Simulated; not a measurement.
# FH6N3Ti: single points with varied inputs, part 2 of 2

Gaussian basis; the settings change from run to run. Earlier steps stand in the parts before.

### Step 6. PBE-QIDH/6-31G

This run has atoms shaken by 0.03 Å, high accuracy.

The input, in.yaml:

```yaml
crystal:
  periodic: [false, false, false]
  atoms:
    - {symbol: N, position_ang: [-1.551408, 0.764824, 0.206369]}
    - {symbol: Ti, position_ang: [0.285271, 0.386307, 0.174847]}
    - {symbol: N, position_ang: [0.507409, -1.129434, 1.218816]}
    - {symbol: N, position_ang: [0.754002, -0.113412, -1.622895]}
    - {symbol: F, position_ang: [1.196026, 1.827724, 0.676910]}
    - {symbol: H, position_ang: [-2.002601, 1.292266, 0.825962]}
    - {symbol: H, position_ang: [-2.181790, 0.625425, -0.580883]}
    - {symbol: H, position_ang: [1.467923, -1.385741, 1.691115]}
    - {symbol: H, position_ang: [-0.199621, -1.695118, 1.651370]}
    - {symbol: H, position_ang: [0.924690, 0.546828, -2.343920]}
    - {symbol: H, position_ang: [0.938026, -1.015071, -1.862390]}
basis:
  gaussian: {orbitals: 6-31G}
hamiltonian: {xc: {name: PBE-QIDH}}
accuracy: high
output: {forces: true}
```

Launch:

```console
dft run in.yaml --threads 4 --pin off --events-out ev --progress --plain --max-ram 10444MiB
```

What it wrote:

```text
Functional definition: PBE-QIDH
  name "PBE-QIDH"
  cite "Brémond, Sancho-García, Pérez-Jiménez & Adamo, J. Chem. Phys. 141, 031101 (2014) doi:10.1063/1.4890314"
  cite "Perdew, Burke & Ernzerhof, Phys. Rev. Lett. 77, 3865 (1996) doi:10.1103/PhysRevLett.77.3865"
  parameter a = 3^(-1/3)
  parameter c = 1/3
  exchange = (1 - a)*pbe_x + a*exact_x
  correlation = (1 - c)*pbe_c + c*(mp2_os + mp2_ss)
2062 factors; integrals over basis functions are off by at most 3.7e-9 eV
mean field evaluation 1: about -30356.1018 eV, gradient 7.9e1 eV
mean field evaluation 2: about -30356.1049 eV, gradient 7.9e1 eV
mean field evaluation 4: about -30368.4862 eV, gradient 2.0e1 eV
mean field evaluation 8: about -30369.4021 eV, gradient 7.1e-1 eV
mean field evaluation 16: about -30369.4041 eV, gradient 2.1e-4 eV
mean field -30369.40409987 eV, -1116.0550155487 hartree, gradient 6.9e-8 eV, S^2 0.000000; 0 other end points of the search recorded, 0 dependent functions left out
9 core orbitals not correlated: weight in the atoms' cores, before any rotation towards them, 1.000 or more for the frozen orbitals, at most 0.000 for the correlated occupied ones
reference -30369.40410231 eV, -1116.0550156383 hartree; 20, 20 occupied and 48, 48 virtual orbitals, 2062 factors
second order -23.03888390 eV of doubles, -0.00000000 eV of singles
the calculation of the forces begins
Total energy: -30377.08373027 eV, -1116.3372367606 hartree
Atom 0 at    -1.551408     0.764824     0.206369 Å, force     1.489130    -2.333106    -3.813070 eV/Å
Atom 1 at     0.285271     0.386307     0.174847 Å, force    -0.444930    -0.420066    -1.619530 eV/Å
Atom 2 at     0.507409    -1.129434     1.218816 Å, force     3.104810    -0.983067     2.012581 eV/Å
Atom 3 at     0.754002    -0.113412    -1.622895 Å, force    -0.932962     2.771465     2.430986 eV/Å
Atom 4 at     1.196026     1.827724     0.676910 Å, force     0.495732     0.561727     0.364284 eV/Å
Atom 5 at    -2.002601     1.292266     0.825962 Å, force    -2.087915     2.781961     3.742308 eV/Å
Atom 6 at    -2.181790     0.625425    -0.580883 Å, force     0.471023    -0.340477     0.014909 eV/Å
Atom 7 at     1.467923    -1.385741     1.691115 Å, force    -2.414031     0.727762    -1.450848 eV/Å
Atom 8 at    -0.199621    -1.695118     1.651370 Å, force    -0.441865    -0.180900    -0.044656 eV/Å
Atom 9 at     0.924690     0.546828    -2.343920 Å, force     0.138200     0.540562    -0.676639 eV/Å
Atom 10 at     0.938026    -1.015071    -1.862390 Å, force     0.622808    -3.125860    -0.960326 eV/Å
Dipole moment:    -0.258249    -0.381165    -0.052331 e Å
```

Run time: 13 s. Hardware: 4 threads of Arm Neoverse V1, shared host; peak memory 0.35 GiB.

Largest force 5.109 eV/Å, dipole 2.23 D.

### Step 7. r2SCAN50/def2-TZVPD

Options: finite nuclei, D3(BJ) with three-body dispersion.

The input, in.yaml:

```yaml
crystal:
  periodic: [false, false, false]
  atoms:
    - {symbol: N, position_ang: [-1.571693, 0.753854, 0.161176]}
    - {symbol: Ti, position_ang: [0.271872, 0.383492, 0.152546]}
    - {symbol: N, position_ang: [0.539024, -1.114939, 1.256746]}
    - {symbol: N, position_ang: [0.722423, -0.134068, -1.598213]}
    - {symbol: F, position_ang: [1.229950, 1.784009, 0.695439]}
    - {symbol: H, position_ang: [-2.029258, 1.300905, 0.878259]}
    - {symbol: H, position_ang: [-2.206686, 0.573396, -0.601898]}
    - {symbol: H, position_ang: [1.436531, -1.368929, 1.647668]}
    - {symbol: H, position_ang: [-0.192672, -1.680566, 1.660162]}
    - {symbol: H, position_ang: [0.930600, 0.521503, -2.339647]}
    - {symbol: H, position_ang: [0.935410, -1.075658, -1.891635]}
basis:
  gaussian: {orbitals: def2-TZVPD, nuclear_model: gaussian}
hamiltonian: {xc: {name: r2SCAN50}, dispersion: d3bjatm}
```

Same command.

What it wrote:

```text
Functional definition: r2SCAN50
  name "r2SCAN50"
  cite "Bursch, Neugebauer, Ehlert & Grimme, J. Chem. Phys. 156, 134105 (2022) doi:10.1063/5.0086040"
  cite "Furness, Kaplan, Ning, Perdew & Sun, J. Phys. Chem. Lett. 11, 8208 (2020) doi:10.1021/acs.jpclett.0c02405"
  cite "Furness, Kaplan, Ning, Perdew & Sun, J. Phys. Chem. Lett. 11, 9248 (2020) doi:10.1021/acs.jpclett.0c03077"
  parent r2scan
  parameter a = 0.5
  parameter k0 = 0.174
  parameter k1 = 0.065
  parameter a1 = 4.9479
  exchange = (1 - a)*r2scan_x(k0 = k0, k1 = k1, a1 = a1) + a*exact_x
  correlation = r2scan_c
1681 factors; their error is unknown
mean field evaluation 1: about -30383.3335 eV, gradient 9.5e1 eV
mean field evaluation 2: about -30307.4299 eV, gradient 2.6e2 eV
mean field evaluation 4: about -30399.1565 eV, gradient 1.1e1 eV
mean field evaluation 8: about -30399.3962 eV, gradient 1.6e-1 eV
mean field evaluation 16: about -30399.6607 eV, gradient 4.8e-4 eV
mean field -30399.66073508 eV, -1117.1669263839 hartree, gradient 4.0e-5 eV, S^2 0.000000; 0 other end points of the search recorded, 0 dependent functions left out
reference -30399.66075003 eV, -1117.1669269335 hartree; 29, 29 occupied and 224, 224 virtual orbitals, 1681 factors
Total energy: -30399.74114577 eV, -1117.1698814223 hartree
```

It took 7 s on 4 threads of Arm Neoverse V1, shared host; peak memory 0.62 GiB.

### Step 8. B3LYP/6-31G

Changes to in.yaml since step 7:

```diff
@@ -15,3 +15,3 @@
 basis:
-  gaussian: {orbitals: def2-TZVPD, nuclear_model: gaussian}
-hamiltonian: {xc: {name: r2SCAN50}, dispersion: d3bjatm}
+  gaussian: {orbitals: 6-31G}
+hamiltonian: {xc: {name: B3LYP}}
```

Same command.

What it wrote:

```text
Functional definition: B3LYP
  name "B3LYP"
  cite "Stephens, Devlin, Chabalowski & Frisch, J. Phys. Chem. 98, 11623 (1994) doi:10.1021/j100096a001"
  cite "Becke, Phys. Rev. A 38, 3098 (1988) doi:10.1103/PhysRevA.38.3098"
  cite "Lee, Yang & Parr, Phys. Rev. B 37, 785 (1988) doi:10.1103/PhysRevB.37.785"
  cite "Vosko, Wilk & Nusair, Can. J. Phys. 58, 1200 (1980) doi:10.1139/p80-159"
  parameter a0 = 0.2
  parameter ax = 0.72
  parameter ac = 0.81
  exchange = (1 - a0 - ax)*slater_x + ax*b88_x + a0*exact_x
  correlation = (1 - ac)*vwn_rpa_c + ac*lyp_c
1067 factors; integrals over basis functions are off by at most 2.6e-4 eV
mean field evaluation 1: about -30377.7463 eV, gradient 1.1e2 eV
mean field evaluation 2: about -30000.6138 eV, gradient 4.5e2 eV
mean field evaluation 4: about -30397.9984 eV, gradient 4.3e1 eV
mean field evaluation 8: about -30401.9643 eV, gradient 4.8e-1 eV
mean field evaluation 16: about -30402.1324 eV, gradient 1.3e-4 eV
mean field -30402.13243897 eV, -1117.2577598265 hartree, gradient 4.4e-5 eV, S^2 0.000000; 0 other end points of the search recorded, 0 dependent functions left out
reference -30402.13279584 eV, -1117.2577729413 hartree; 29, 29 occupied and 48, 48 virtual orbitals, 1067 factors
Total energy: -30402.13279584 eV, -1117.2577729413 hartree
```

Run time: 1.4 s. Hardware: 4 threads of Arm Neoverse V1, shared host.

### Step 9. LC-wPBE/pcseg-2

This run has coordinates scaled by 0.92, the search for lower states set to full.

The input, in.yaml:

```yaml
crystal:
  periodic: [false, false, false]
  atoms:
    - {symbol: N, position_ang: [-1.445958, 0.693546, 0.148282]}
    - {symbol: Ti, position_ang: [0.250123, 0.352813, 0.140342]}
    - {symbol: N, position_ang: [0.495902, -1.025744, 1.156206]}
    - {symbol: N, position_ang: [0.664630, -0.123343, -1.470356]}
    - {symbol: F, position_ang: [1.131554, 1.641288, 0.639804]}
    - {symbol: H, position_ang: [-1.866917, 1.196833, 0.807998]}
    - {symbol: H, position_ang: [-2.030151, 0.527524, -0.553746]}
    - {symbol: H, position_ang: [1.321609, -1.259415, 1.515855]}
    - {symbol: H, position_ang: [-0.177259, -1.546121, 1.527349]}
    - {symbol: H, position_ang: [0.856152, 0.479783, -2.152475]}
    - {symbol: H, position_ang: [0.860578, -0.989606, -1.740304]}
basis:
  gaussian: {orbitals: pcseg-2}
hamiltonian: {xc: {name: LC-wPBE}}
scf: {lower_state_search: full}
```

Same command.

What it wrote:

```text
Functional definition: LC-wPBE
  name "LC-wPBE"
  cite "Vydrov & Scuseria, J. Chem. Phys. 125, 234109 (2006) doi:10.1063/1.2409292"
  cite "Heyd & Scuseria, J. Chem. Phys. 120, 7274 (2004) doi:10.1063/1.1668634"
  cite "Ernzerhof & Perdew, J. Chem. Phys. 109, 3313 (1998) doi:10.1063/1.476928"
  cite "Perdew, Burke & Ernzerhof, Phys. Rev. Lett. 77, 3865 (1996) doi:10.1103/PhysRevLett.77.3865"
  parent pbe
  parameter omega = 0.4/bohr
  exchange = pbe_x_sr(omega) + exact_x_lr(omega)
  correlation = pbe_c
1360 factors; their error is unknown
408 factors; integrals over basis functions are off by at most 1.6e-5 eV
mean field evaluation 1: about -30379.7132 eV, gradient 1.0e2 eV
mean field evaluation 2: about -30370.1623 eV, gradient 1.3e2 eV
mean field evaluation 4: about -30396.7993 eV, gradient 4.5e0 eV
mean field evaluation 8: about -30396.8353 eV, gradient 3.4e-1 eV
mean field evaluation 16: about -30396.7762 eV, gradient 3.6e-4 eV
mean field evaluation 32: about -30396.8320 eV, gradient 1.2e0 eV
mean field evaluation 64: about -30396.7762 eV, gradient 1.1e-4 eV
mean field -30396.77616353 eV, -1117.0609203348 hartree, gradient 2.7e-5 eV, S^2 0.000000; 3 other end points of the search recorded, 0 dependent functions left out
reference -30396.77616354 eV, -1117.0609203351 hartree; 29, 29 occupied and 231, 231 virtual orbitals, 1360 factors
Total energy: -30396.77616354 eV, -1117.0609203351 hartree
```

It took 9 s on 4 threads of Arm Neoverse V1, shared host; peak memory 0.53 GiB.

### Step 10. All runs side by side

```tsv
level	charge	multiplicity	geometry	functions	energy (eV)	time
rPW86-PBE/cc-pVTZ	0	1	shaken	272	-30437.530	7.5 s
B2PLYP/def2-SVP	0	1	relaxed	117	-30488.713	8.5 s
SVWN5/def2-TZVP	0	1	relaxed	205	-30299.144	10 s
rPW86-PBE/pcseg-2	0	1	relaxed	260	-30432.162	10 s
PBE-QIDH/6-31G	0	1	shaken	77	-30377.084	13 s
r2SCAN50/def2-TZVPD	0	1	relaxed	253	-30399.741	7 s
B3LYP/6-31G	0	1	relaxed	77	-30402.133	1.4 s
LC-wPBE/pcseg-2	0	1	scaled	260	-30396.776	9 s
```

### Step 11. Outcome

What follows sums up all 2 parts.

| quantity | value |
| --- | --- |
| runs | 8 |
| quickest | B3LYP/6-31G, 1.4 s |
| slowest | PBE-QIDH/6-31G, 13 s |
| spread of total energies, same state and geometry | 189.6 eV |
| dipole, same state and geometry | 2.07 to 2.26 D |

What this shows: PBE-QIDH/6-31G took 9 times as long as B3LYP/6-31G. The jobs differ in tasks and options as well as level. The totals spread over 190 eV; they can't be compared across methods or bases. Some of these runs are scalar-relativistic and others not, which shifts the totals of all-electron atoms past neon by eV; core potentials, where a basis has them, take the core out of the total altogether. At the PBE0-D4/def2-TZVP geometry and in the same state, runs without warnings or point charges leave forces up to 0.82 eV/Å (rPW86-PBE/pcseg-2), against 5.1 eV/Å where the atoms were moved.
